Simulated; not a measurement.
# LiRh under changes of volume

One of the cells (13.179 Å³/atom); the others are scaled copies at fixed shape and fractional positions:

```xyz
2
Lattice="2.6523 0.0000 0.0000 -1.3262 2.2970 0.0000 0.0000 0.0000 4.3266" Properties=species:S:1:pos:R:3 pbc="T T T"
Rh    1.3262    0.7657    0.0000
Li    0.0000    0.0000    2.1633
```

The cell comes from a database or a generator and needn't be the stable form of this composition.

```yaml
Program: an electronic-structure code
Functional: HF
Potentials_or_basis: built-in PAW
Cutoff: "420 eV (not typed: the program's choice for these potentials)"
k_mesh: 6 × 6 × 3
Occupations: fermi-dirac, width 0.05 eV
Spin: no spin polarisation
```

| volume (Å³/atom) | energy over the lowest point (meV/atom) | pressure (GPa) |
| --- | --- | --- |
| 12.389 | 18.57 | 8.5 |
| 12.652 | 7.36 | 5.2 |
| 12.916 | 1.41 | 2.2 |
| 13.179 | 0.00 | -0.5 |
| 13.443 | ? | ? |
| 13.707 | 9.15 | -4.9 |
| 13.970 | 18.81 | -6.8 |

Problem. What does the run at 13.443 Å³/atom give?

Solution. Energy over the lowest point 2.73 meV/atom; pressure -2.8 GPa.

Worked out: A Birch-Murnaghan fit of order 3 (a polynomial in V^(-2/3)) to the other rows has its minimum at 13.13 Å³/atom with B0 = V·E''(V) = 127 GPa and B' = 4.8 at fixed shape and positions, which overstates the stiffness. It gives 2.74 meV/atom at 13.443 Å³/atom, against the run's 2.73, and -dE/dV = -2.8 GPa, against -2.8.

Energies are extrapolated to zero smearing.

Caveats: all runs use coarse meshes; the PAW data sets come from PBE, with cores solved anew for the run's functional, which leaves a small shift of forces and pressure; the thresholds are loose for stress.

Cost: 7 timed runs behind this (HF single point; inputs of 2 atoms) took 13 to 14 s of wall time each (median 13 s), on 2 threads of Arm Neoverse V1. Launch command: `dft run input.yaml --threads 2 --pin off --max-ram 5632MiB --backend cpu --events-out ev --progress --plain --runs-dir out`. The hosts were shared with other jobs. The program was a development build.
